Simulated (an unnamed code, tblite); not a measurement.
# [FeNF4]-: which spin state is lowest

Aim: set other spin states of [FeNF4]- against its singlet, on many levels of theory.

Method: as each input shows; program: unnamed code, Gaussian basis.

The runs, in order: triplet, relaxed (GFN1-xTB, GFN2-xTB, PBE0-D4/def2-TZVPD, PBE-D4/def2-TZVPD, r2SCAN-D4/def2-TZVPD, r2SCANh-D4/def2-TZVPD, r2SCAN0-D4/def2-TZVPD, B97M-V/def2-TZVPD, BLYP-D4/def2-TZVPD, ωB97X-V/def2-TZVPD, PBE+5HF/def2-TZVPD, PBE+10HF/def2-TZVPD, PBE+15HF/def2-TZVPD, PBE+35HF/def2-TZVPD, PBE+50HF/def2-TZVPD, HF/STO-3G, RPA/def2-SVPD); broken-symmetry singlet, at the geometry of the singlet (PBE0-D4/def2-TZVPD, PBE-D4/def2-TZVPD, r2SCAN-D4/def2-TZVPD); the singlet's energies come from earlier runs.

## Step 1: The structure

The singlet was relaxed beforehand with B3LYP-D4/def2-SVPD.

6 atoms, charge -1, spin multiplicity 1.

Atoms are counted from 1 here; the program's logs count them from 0.

Bond lengths: Fe1–N2 1.466 Å, Fe1–F3 1.803 Å, Fe1–F4 1.803 Å, Fe1–F5 1.803 Å, Fe1–F6 1.803 Å. Angles: N2–Fe1–F3 104.9°, N2–Fe1–F4 104.9°, N2–Fe1–F5 104.9°, N2–Fe1–F6 104.9°, F3–Fe1–F4 86.2°, F3–Fe1–F5 150.2°, F3–Fe1–F6 86.2°, F4–Fe1–F5 86.2°, F4–Fe1–F6 150.2°, F5–Fe1–F6 86.2°.

Formally the metal is d2. No spin-orbit coupling is included. The ion is computed in the gas phase, without counter-ions or solvent.

## Step 2: Relaxing the triplet

in.yaml

```yaml
crystal:
  periodic: [false, false, false]
  atoms:
    - {symbol: Fe, position_ang: [0.000138, -0.000256, 0.064304]}
    - {symbol: N, position_ang: [0.003114, -0.006325, 1.530747]}
    - {symbol: F, position_ang: [1.741306, 0.013621, -0.402481]}
    - {symbol: F, position_ang: [-0.012774, 1.743957, -0.391298]}
    - {symbol: F, position_ang: [-1.742914, -0.010355, -0.395503]}
    - {symbol: F, position_ang: [0.011140, -1.740641, -0.405760]}
basis:
  gaussian: {orbitals: def2-SVPD}
total_charge: -1
magnetization: {spin_polarized: true, initial_magnetization: 2}
hamiltonian: {xc: {name: B3LYP}, dispersion: d4}
scf: {lower_state_search: "off"}
output: {orbitals: {seedname: orbitals}}
relax: {f_tol: 0.02, max_steps: 100}
```

Run with:

```sh
dft run in.yaml --threads 4 --pin off --events-out ev --progress --plain --max-ram 3916MiB
```

Output (excerpt; [...] marks lines left out):

```text
Functional definition: B3LYP
  name "B3LYP"
  cite "Stephens, Devlin, Chabalowski & Frisch, J. Phys. Chem. 98, 11623 (1994) doi:10.1021/j100096a001"
  cite "Becke, Phys. Rev. A 38, 3098 (1988) doi:10.1103/PhysRevA.38.3098"
  cite "Lee, Yang & Parr, Phys. Rev. B 37, 785 (1988) doi:10.1103/PhysRevB.37.785"
  cite "Vosko, Wilk & Nusair, Can. J. Phys. 58, 1200 (1980) doi:10.1139/p80-159"
[...]
1494 factors; integrals over basis functions are off by at most 2.8e-4 eV
[...]
mean field -46733.72355837 eV, -1717.4326635146 hartree, gradient 2.9e-6 eV, S^2 2.104917; 0 other end points of the search recorded, 0 dependent functions left out
[...]
reference -46733.72384431 eV, -1717.4326740225 hartree; 36, 34 occupied and 110, 112 virtual orbitals, 1494 factors
relax step   1: F+E_penalty+E_count = -46733.95765082 eV  Δ(F+E_penalty+E_count) = +0.000e0 eV  max|allowed force component| = 7.209e0 eV/Å  Δτ_max = 0.0000 Å  (112 SCF iters, accepted)
[...]
relax step   7: F+E_penalty+E_count = -46734.42795663 eV  Δ(F+E_penalty+E_count) = +3.437e-3 eV  max|allowed force component| = 1.567e-1 eV/Å  Δτ_max = 0.0570 Å  (42 SCF iters, rejected (line search))
[...]
relax step   8: F+E_penalty+E_count = -46734.43286583 eV  Δ(F+E_penalty+E_count) = -1.472e-3 eV  max|allowed force component| = 1.364e-2 eV/Å  Δτ_max = 0.0181 Å  (45 SCF iters, accepted)
Total energy: -46734.43315247 eV, -1717.4587406168 hartree
Atom 0 at    -0.000131     0.000270    -0.065379 Å, force     0.000028    -0.000056     0.013643 eV/Å
Atom 1 at     0.003145    -0.006395     1.546706 Å, force    -0.000019     0.000039    -0.009349 eV/Å
Atom 2 at     1.735450     0.013982    -0.453184 Å, force     0.003106    -0.000051    -0.001438 eV/Å
Atom 3 at    -0.013085     1.796719    -0.283504 Å, force    -0.000001    -0.011015    -0.000761 eV/Å
Atom 4 at    -1.737274    -0.010263    -0.446228 Å, force    -0.003112     0.000062    -0.001425 eV/Å
Atom 5 at     0.011906    -1.794312    -0.298402 Å, force    -0.000002     0.011021    -0.000670 eV/Å
Dipole moment:     0.000284    -0.000578     0.139887 e Å
Checks for a lower state left out: stability, starts, cluster_reference, orbital_swaps, neighbouring_geometries, increment
```

Run time: 75 s. Hardware: 4 threads of Intel Xeon at 2.50GHz, shared host; peak memory 0.61 GiB.

The steps of the relaxation: (the energy doesn't fall at every step)

```
step  energy from step 1 (eV)  largest force component (eV/Å)
   1                   0.0000                          7.2091
   2                  -0.2683                          4.2279
   3                  -0.4527                          0.5594
   4                  -0.4671                          0.2399
   5                  -0.4707                          0.2319
   6                  -0.4737                          0.1734
   7                  -0.4703                          0.1567
   8                  -0.4752                          0.0136
```

Distances of close pairs at the start and the end, largest changes first:

```
  bond  before (Å)  after (Å)  change (Å)
Fe1–N2       1.466      1.612      +0.146
Fe1–F5       1.803      1.778      -0.024
Fe1–F3       1.803      1.778      -0.024
Fe1–F4       1.803      1.810      +0.007
Fe1–F6       1.803      1.810      +0.007
```

## Step 3: Triplet, first pass, PBE0-D4/def2-SVP

start.molden holds the orbitals of an earlier run on this state, given as this run's starting guess.

in.yaml

```yaml
crystal:
  periodic: [false, false, false]
  atoms:
    - {symbol: Fe, position_ang: [-0.000131, 0.000270, -0.065379]}
    - {symbol: N, position_ang: [0.003145, -0.006395, 1.546706]}
    - {symbol: F, position_ang: [1.735450, 0.013982, -0.453184]}
    - {symbol: F, position_ang: [-0.013085, 1.796719, -0.283504]}
    - {symbol: F, position_ang: [-1.737274, -0.010263, -0.446228]}
    - {symbol: F, position_ang: [0.011906, -1.794312, -0.298402]}
basis:
  gaussian: {orbitals: def2-SVP, initial_orbitals: start.molden}
total_charge: -1
magnetization: {spin_polarized: true, initial_magnetization: 2}
hamiltonian: {xc: pbe0, dispersion: d4}
output: {orbitals: {seedname: orbitals}}
```

The command is unchanged.

Output (excerpt; [...] marks lines left out):

```text
Functional definition: PBE0
  name "PBE0"
  cite "Adamo & Barone, J. Chem. Phys. 110, 6158 (1999) doi:10.1063/1.478522"
  cite "Perdew, Burke & Ernzerhof, Phys. Rev. Lett. 77, 3865 (1996) doi:10.1103/PhysRevLett.77.3865"
  parent pbe
[...]
993 factors; integrals over basis functions are off by at most 7.0e-4 eV
[...]
mean field -46712.53256709 eV, -1716.6539089486 hartree, gradient 6.6e-6 eV, S^2 2.612553; 14 other end points of the search recorded, 0 dependent functions left out
reference -46712.53262585 eV, -1716.6539111080 hartree; 36, 34 occupied and 65, 67 virtual orbitals, 993 factors
Total energy: -46712.65073291 eV, -1716.6582514627 hartree
```

It took 38 s on 4 threads of Intel Xeon at 2.50GHz, shared host.

Report: HOMO -3.04 eV, LUMO 1.13 eV (over both spins); ⟨S²⟩ 2.613 (pure: 2.00); the next solution that the search met lies 0.090 eV higher. Doubts: spin contamination.

## Step 4: Triplet, GFN1-xTB

Tight binding, by tblite at 300 K electronic temperature and without a spin-polarisation term:

```python
tblite.interface.Calculator('GFN1-xTB', numbers, positions, charge=-1, uhf=2).singlepoint()
```

Energy -731.9539 eV.

## Step 5: Triplet, GFN2-xTB

Tight binding, by tblite at 300 K electronic temperature and without a spin-polarisation term:

```python
tblite.interface.Calculator('GFN2-xTB', numbers, positions, charge=-1, uhf=2).singlepoint()
```

Energy -689.7010 eV.

## Step 6: Triplet, PBE0-D4/def2-TZVPD

in.yaml: that of step 3 with these lines changed.

```diff
@@ -10,3 +10,3 @@
 basis:
-  gaussian: {orbitals: def2-SVP, initial_orbitals: start.molden}
+  gaussian: {orbitals: def2-TZVPD, initial_orbitals: start.molden}
 total_charge: -1
@@ -14,2 +14,3 @@
 hamiltonian: {xc: pbe0, dispersion: d4}
+scf: {omitted_lower_state_checks: [starts]}
 output: {orbitals: {seedname: orbitals}}
```

Same command.

Output:

```text
Functional definition: PBE0
  name "PBE0"
  cite "Adamo & Barone, J. Chem. Phys. 110, 6158 (1999) doi:10.1063/1.478522"
  cite "Perdew, Burke & Ernzerhof, Phys. Rev. Lett. 77, 3865 (1996) doi:10.1103/PhysRevLett.77.3865"
  parent pbe
  parameter a = 0.25
  parameter kappa = 0.804
  parameter beta = 0.06672455060314922
  exchange = (1 - a)*pbe_x(kappa = kappa, mu = beta*pi^2/3) + a*exact_x
  correlation = pbe_c(beta = beta)
these checks for a lower state are left out or cut short: starts
1509 factors; their error is unknown
mean field evaluation 1: about -46725.5029 eV, gradient 1.8e2 eV
mean field evaluation 2: about -46732.6736 eV, gradient 8.6e0 eV
mean field evaluation 4: about -46733.3892 eV, gradient 5.5e-3 eV
mean field evaluation 8: about -46733.5520 eV, gradient 1.3e-5 eV
mean field -46733.55198099 eV, -1717.4263581620 hartree, gradient 9.3e-6 eV, S^2 2.632967; 0 other end points of the search recorded, 0 dependent functions left out
reference -46733.55202584 eV, -1717.4263598103 hartree; 36, 34 occupied and 209, 211 virtual orbitals, 1509 factors
Total energy: -46733.67013291 eV, -1717.4307001650 hartree
Checks for a lower state left out: starts
```

Wall time 38 s (4 threads of Intel Xeon at 2.50GHz, shared host); peak memory 1.5 GiB.

HOMO -3.54 eV, LUMO 0.55 eV (over both spins); ⟨S²⟩ 2.633 (pure: 2.00). Doubts: spin contamination.

## Step 7: Triplet, PBE-D4/def2-TZVPD

in.yaml: that of step 6 with these lines changed.

```diff
@@ -13,3 +13,3 @@
 magnetization: {spin_polarized: true, initial_magnetization: 2}
-hamiltonian: {xc: pbe0, dispersion: d4}
+hamiltonian: {xc: pbe, dispersion: d4}
 scf: {omitted_lower_state_checks: [starts]}
```

Launched as before.

Output:

```text
Functional definition: PBE
  name "PBE"
  cite "Perdew, Burke & Ernzerhof, Phys. Rev. Lett. 77, 3865 (1996) doi:10.1103/PhysRevLett.77.3865"
  parent pbe
  parameter kappa = 0.804
  parameter beta = 0.06672455060314922
  exchange = pbe_x(kappa = kappa, mu = beta*pi^2/3)
  correlation = pbe_c(beta = beta)
these checks for a lower state are left out or cut short: starts
1429 factors; their error is unknown
mean field evaluation 1: about -46735.3537 eV, gradient 1.0e1 eV
mean field evaluation 2: about -46735.9446 eV, gradient 1.1e0 eV
mean field evaluation 4: about -46736.0298 eV, gradient 6.8e-2 eV
mean field evaluation 8: about -46736.0131 eV, gradient 1.5e-5 eV
mean field evaluation 16: about -46736.0131 eV, gradient 8.2e-6 eV
mean field -46736.01313741 eV, -1717.5168039922 hartree, gradient 8.2e-6 eV, S^2 2.072519; 0 other end points of the search recorded, 0 dependent functions left out
reference -46736.01319659 eV, -1717.5168061673 hartree; 36, 34 occupied and 209, 211 virtual orbitals, 1429 factors
Total energy: -46736.15513179 eV, -1717.5220221894 hartree
Checks for a lower state left out: starts
```

Wall time 18 s (4 threads of Intel Xeon at 2.50GHz, shared host); peak memory 0.83 GiB.

From the report: HOMO -0.94 eV, LUMO -0.85 eV (over both spins); ⟨S²⟩ 2.073 (pure: 2.00).

## Step 8: Triplet, r2SCAN-D4/def2-TZVPD

in.yaml: that of step 7 with these lines changed.

```diff
@@ -13,3 +13,3 @@
 magnetization: {spin_polarized: true, initial_magnetization: 2}
-hamiltonian: {xc: pbe, dispersion: d4}
+hamiltonian: {xc: r2scan, dispersion: d4}
 scf: {omitted_lower_state_checks: [starts]}
```

Same command.

Output (excerpt; [...] marks lines left out):

```text
Functional definition: r2SCAN
  name "r2SCAN"
  cite "Furness, Kaplan, Ning, Perdew & Sun, J. Phys. Chem. Lett. 11, 8208 (2020) doi:10.1021/acs.jpclett.0c02405"
  cite "Furness, Kaplan, Ning, Perdew & Sun, J. Phys. Chem. Lett. 11, 9248 (2020) doi:10.1021/acs.jpclett.0c03077"
  parent r2scan
[...]
1429 factors; their error is unknown
[...]
mean field -46748.02749729 eV, -1717.9583235742 hartree, gradient 6.3e-6 eV, S^2 2.394299; 0 other end points of the search recorded, 0 dependent functions left out
reference -46748.02752921 eV, -1717.9583247474 hartree; 36, 34 occupied and 209, 211 virtual orbitals, 1429 factors
Total energy: -46748.06046158 eV, -1717.9595349896 hartree
Checks for a lower state left out: starts
```

It took 36 s on 4 threads of Intel Xeon at 2.50GHz, shared host; peak memory 0.91 GiB.

Report: HOMO -1.62 eV, LUMO -0.50 eV (over both spins); ⟨S²⟩ 2.394 (pure: 2.00). Doubts: spin contamination.

## Step 9: Triplet, r2SCANh-D4/def2-TZVPD

in.yaml: that of step 8 with these lines changed.

```diff
@@ -13,3 +13,3 @@
 magnetization: {spin_polarized: true, initial_magnetization: 2}
-hamiltonian: {xc: r2scan, dispersion: d4}
+hamiltonian: {xc: {name: r2SCANh}, dispersion: d4}
 scf: {omitted_lower_state_checks: [starts]}
```

The command is unchanged.

Output (excerpt; [...] marks lines left out):

```text
Functional definition: r2SCANh
  name "r2SCANh"
  cite "Bursch, Neugebauer, Ehlert & Grimme, J. Chem. Phys. 156, 134105 (2022) doi:10.1063/5.0086040"
  cite "Furness, Kaplan, Ning, Perdew & Sun, J. Phys. Chem. Lett. 11, 8208 (2020) doi:10.1021/acs.jpclett.0c02405"
  cite "Furness, Kaplan, Ning, Perdew & Sun, J. Phys. Chem. Lett. 11, 9248 (2020) doi:10.1021/acs.jpclett.0c03077"
  parent r2scan
[...]
1449 factors; their error is unknown
[...]
mean field -46745.97765414 eV, -1717.8829932279 hartree, gradient 6.4e-6 eV, S^2 2.573070; 0 other end points of the search recorded, 0 dependent functions left out
reference -46745.97768311 eV, -1717.8829942924 hartree; 36, 34 occupied and 209, 211 virtual orbitals, 1449 factors
Total energy: -46746.01254745 eV, -1717.8842755334 hartree
Checks for a lower state left out: starts
```

Run time: 52 s. Hardware: 4 threads of Intel Xeon at 2.50GHz, shared host; peak memory 1.5 GiB.

Report: HOMO -2.60 eV, LUMO 0.03 eV (over both spins); ⟨S²⟩ 2.573 (pure: 2.00). Doubts: spin contamination.

## Step 10: Triplet, r2SCAN0-D4/def2-TZVPD

in.yaml: that of step 9 with these lines changed.

```diff
@@ -13,3 +13,3 @@
 magnetization: {spin_polarized: true, initial_magnetization: 2}
-hamiltonian: {xc: {name: r2SCANh}, dispersion: d4}
+hamiltonian: {xc: {name: r2SCAN0}, dispersion: d4}
 scf: {omitted_lower_state_checks: [starts]}
```

Same command.

Output (excerpt; [...] marks lines left out):

```text
Functional definition: r2SCAN0
  name "r2SCAN0"
  cite "Bursch, Neugebauer, Ehlert & Grimme, J. Chem. Phys. 156, 134105 (2022) doi:10.1063/5.0086040"
  cite "Furness, Kaplan, Ning, Perdew & Sun, J. Phys. Chem. Lett. 11, 8208 (2020) doi:10.1021/acs.jpclett.0c02405"
  cite "Furness, Kaplan, Ning, Perdew & Sun, J. Phys. Chem. Lett. 11, 9248 (2020) doi:10.1021/acs.jpclett.0c03077"
  parent r2scan
[...]
1509 factors; their error is unknown
[...]
mean field -46743.16646143 eV, -1717.7796838014 hartree, gradient 8.1e-6 eV, S^2 2.808975; 0 other end points of the search recorded, 0 dependent functions left out
reference -46743.16648606 eV, -1717.7796847064 hartree; 36, 34 occupied and 209, 211 virtual orbitals, 1509 factors
Total energy: -46743.20510325 eV, -1717.7811038619 hartree
Checks for a lower state left out: starts
```

It took 58 s on 4 threads of Intel Xeon at 2.50GHz, shared host; peak memory 1.5 GiB.

From the report: HOMO -4.11 eV, LUMO 0.47 eV (over both spins); ⟨S²⟩ 2.809 (pure: 2.00). Doubts: spin contamination.

## Step 11: Triplet, B97M-V/def2-TZVPD

in.yaml: that of step 10 with these lines changed.

```diff
@@ -13,3 +13,3 @@
 magnetization: {spin_polarized: true, initial_magnetization: 2}
-hamiltonian: {xc: {name: r2SCAN0}, dispersion: d4}
+hamiltonian: {xc: {name: B97M-V}}
 scf: {omitted_lower_state_checks: [starts]}
```

The command is unchanged.

Output (excerpt; [...] marks lines left out):

```text
Functional definition: B97M-V
  name "B97M-V"
  cite "Mardirossian & Head-Gordon, J. Chem. Phys. 142, 074111 (2015) doi:10.1063/1.4907719"
  cite "Becke, J. Chem. Phys. 107, 8554 (1997) doi:10.1063/1.475007"
  cite "Vydrov & Van Voorhis, J. Chem. Phys. 133, 244103 (2010) doi:10.1063/1.3521275"
  # Of w^i u^j: cxij and so on, Table III.
[...]
  gx(w, u) = cx00 + cx01*u + cx02*u^2 + (cx10 + cx11*u)*w
  gss(w, u) = css00 + css02*u^2 + css10*w + (css32*w^3 + css42*w^4)*u^2
  gos(w, u) = cos00 + cos01*u + cos03*u^3 + cos10*w + cos32*w^3*u^2
[...]
      + integral(e_c_pw_mod_opposite_spin*gos(b97_w_opposite, b97_u_opposite)) + vv10(b, c)
[...]
1429 factors; their error is unknown
[...]
mean field -46740.92218720 eV, -1717.6972082448 hartree, gradient 5.1e-6 eV, S^2 2.396443; 0 other end points of the search recorded, 0 dependent functions left out
reference -46740.92227706 eV, -1717.6972115468 hartree; 36, 34 occupied and 209, 211 virtual orbitals, 1429 factors
Total energy: -46740.92227706 eV, -1717.6972115468 hartree
Checks for a lower state left out: starts
```

It took 55 s on 4 threads of Intel Xeon at 2.50GHz, shared host; peak memory 1.1 GiB.

From the report: HOMO -1.75 eV, LUMO -0.60 eV (over both spins); ⟨S²⟩ 2.396 (pure: 2.00). Doubts: spin contamination.

## Step 12: Triplet, BLYP-D4/def2-TZVPD

in.yaml: that of step 11 with these lines changed.

```diff
@@ -13,3 +13,3 @@
 magnetization: {spin_polarized: true, initial_magnetization: 2}
-hamiltonian: {xc: {name: B97M-V}}
+hamiltonian: {xc: {name: BLYP}, dispersion: d4}
 scf: {omitted_lower_state_checks: [starts]}
```

The command is unchanged.

Output (excerpt; [...] marks lines left out):

```text
Functional definition: BLYP
  name "BLYP"
  cite "Becke, Phys. Rev. A 38, 3098 (1988) doi:10.1103/PhysRevA.38.3098"
  cite "Lee, Yang & Parr, Phys. Rev. B 37, 785 (1988) doi:10.1103/PhysRevB.37.785"
[...]
1429 factors; their error is unknown
[...]
mean field -46755.26384736 eV, -1718.2242545344 hartree, gradient 7.8e-6 eV, S^2 2.066220; 0 other end points of the search recorded, 0 dependent functions left out
reference -46755.26421045 eV, -1718.2242678779 hartree; 36, 34 occupied and 209, 211 virtual orbitals, 1429 factors
Total energy: -46755.58304700 eV, -1718.2359849048 hartree
Checks for a lower state left out: starts
```

It took 19 s on 4 threads of Intel Xeon at 2.50GHz, shared host; peak memory 0.83 GiB.

From the report: HOMO -0.94 eV, LUMO -0.85 eV (over both spins); ⟨S²⟩ 2.066 (pure: 2.00).

## Step 13: Triplet, ωB97X-V/def2-TZVPD

in.yaml: that of step 12 with these lines changed.

```diff
@@ -13,3 +13,3 @@
 magnetization: {spin_polarized: true, initial_magnetization: 2}
-hamiltonian: {xc: {name: BLYP}, dispersion: d4}
+hamiltonian: {xc: {name: wB97X-V}}
 scf: {omitted_lower_state_checks: [starts]}
```

Launched as before.

Output (excerpt; [...] marks lines left out):

```text
Functional definition: wB97X-V
  name "wB97X-V"
  cite "Mardirossian & Head-Gordon, Phys. Chem. Chem. Phys. 16, 9904 (2014) doi:10.1039/C3CP54374A"
  cite "Becke, J. Chem. Phys. 107, 8554 (1997) doi:10.1063/1.475007"
  cite "Vydrov & Van Voorhis, J. Chem. Phys. 133, 244103 (2010) doi:10.1063/1.3521275"
[...]
      + integral(e_c_pw_opposite_spin*poly(b97_u_opposite, cos0, cos1)) + vv10(b, c)
[...]
1481 factors; their error is unknown
326 factors; integrals over basis functions are off by at most 1.7e-5 eV
[...]
mean field -46743.21770242 eV, -1717.7815668729 hartree, gradient 4.7e-6 eV, S^2 2.572597; 0 other end points of the search recorded, 0 dependent functions left out
reference -46743.21769985 eV, -1717.7815667787 hartree; 36, 34 occupied and 209, 211 virtual orbitals, 1481 factors
Total energy: -46743.21769985 eV, -1717.7815667787 hartree
Checks for a lower state left out: starts
```

Run time: 2 min. Hardware: 4 threads of Intel Xeon at 2.50GHz, shared host; peak memory 1.2 GiB.

Report: HOMO -6.22 eV, LUMO 2.81 eV (over both spins); ⟨S²⟩ 2.573 (pure: 2.00). Doubts: spin contamination.

## Step 14: Triplet, PBE+5HF/def2-TZVPD

in.yaml: that of step 13 with these lines changed.

```diff
@@ -13,3 +13,3 @@
 magnetization: {spin_polarized: true, initial_magnetization: 2}
-hamiltonian: {xc: {name: wB97X-V}}
+hamiltonian: {xc: {text: "exchange = 0.95*pbe_x + 0.05*exact_x\ncorrelation = pbe_c"}}
 scf: {omitted_lower_state_checks: [starts]}
```

The command is unchanged.

Output:

```text
Functional definition: unnamed
  exchange = 0.95*pbe_x + 0.05*exact_x
  correlation = pbe_c
these checks for a lower state are left out or cut short: starts
1429 factors; their error is unknown
mean field evaluation 1: about -46734.9608 eV, gradient 8.2e0 eV
mean field evaluation 2: about -46735.3481 eV, gradient 7.6e-1 eV
mean field evaluation 4: about -46735.4071 eV, gradient 1.7e-1 eV
mean field evaluation 8: about -46735.4100 eV, gradient 2.6e-5 eV
mean field evaluation 16: about -46735.4100 eV, gradient 6.5e-6 eV
mean field -46735.41000695 eV, -1717.4946393569 hartree, gradient 6.5e-6 eV, S^2 2.159700; 0 other end points of the search recorded, 0 dependent functions left out
reference -46735.41006310 eV, -1717.4946414201 hartree; 36, 34 occupied and 209, 211 virtual orbitals, 1429 factors
Total energy: -46735.41006310 eV, -1717.4946414201 hartree
Checks for a lower state left out: starts
```

Run time: 35 s. Hardware: 4 threads of Intel Xeon at 2.50GHz, shared host; peak memory 1.4 GiB.

Report: HOMO -1.47 eV, LUMO -0.53 eV (over both spins); ⟨S²⟩ 2.160 (pure: 2.00). Doubts: spin contamination.

## Step 15: Triplet, PBE+10HF/def2-TZVPD

in.yaml: that of step 14 with these lines changed.

```diff
@@ -13,3 +13,3 @@
 magnetization: {spin_polarized: true, initial_magnetization: 2}
-hamiltonian: {xc: {text: "exchange = 0.95*pbe_x + 0.05*exact_x\ncorrelation = pbe_c"}}
+hamiltonian: {xc: {text: "exchange = 0.90*pbe_x + 0.10*exact_x\ncorrelation = pbe_c"}}
 scf: {omitted_lower_state_checks: [starts]}
```

Same command.

Output:

```text
Functional definition: unnamed
  exchange = 0.90*pbe_x + 0.10*exact_x
  correlation = pbe_c
these checks for a lower state are left out or cut short: starts
1449 factors; their error is unknown
mean field evaluation 1: about -46734.5679 eV, gradient 6.2e0 eV
mean field evaluation 2: about -46734.7898 eV, gradient 5.1e-1 eV
mean field evaluation 4: about -46734.8608 eV, gradient 1.1e-1 eV
mean field evaluation 8: about -46734.8614 eV, gradient 4.7e-5 eV
mean field evaluation 16: about -46734.8614 eV, gradient 9.4e-6 eV
mean field -46734.86140343 eV, -1717.4744785491 hartree, gradient 9.4e-6 eV, S^2 2.286005; 0 other end points of the search recorded, 0 dependent functions left out
reference -46734.86145668 eV, -1717.4744805060 hartree; 36, 34 occupied and 209, 211 virtual orbitals, 1449 factors
Total energy: -46734.86145668 eV, -1717.4744805060 hartree
Checks for a lower state left out: starts
```

It took 34 s on 4 threads of Intel Xeon at 2.50GHz, shared host; peak memory 1.4 GiB.

Report: HOMO -1.99 eV, LUMO -0.18 eV (over both spins); ⟨S²⟩ 2.286 (pure: 2.00). Doubts: spin contamination.

(Continued in part 2 of 2.)
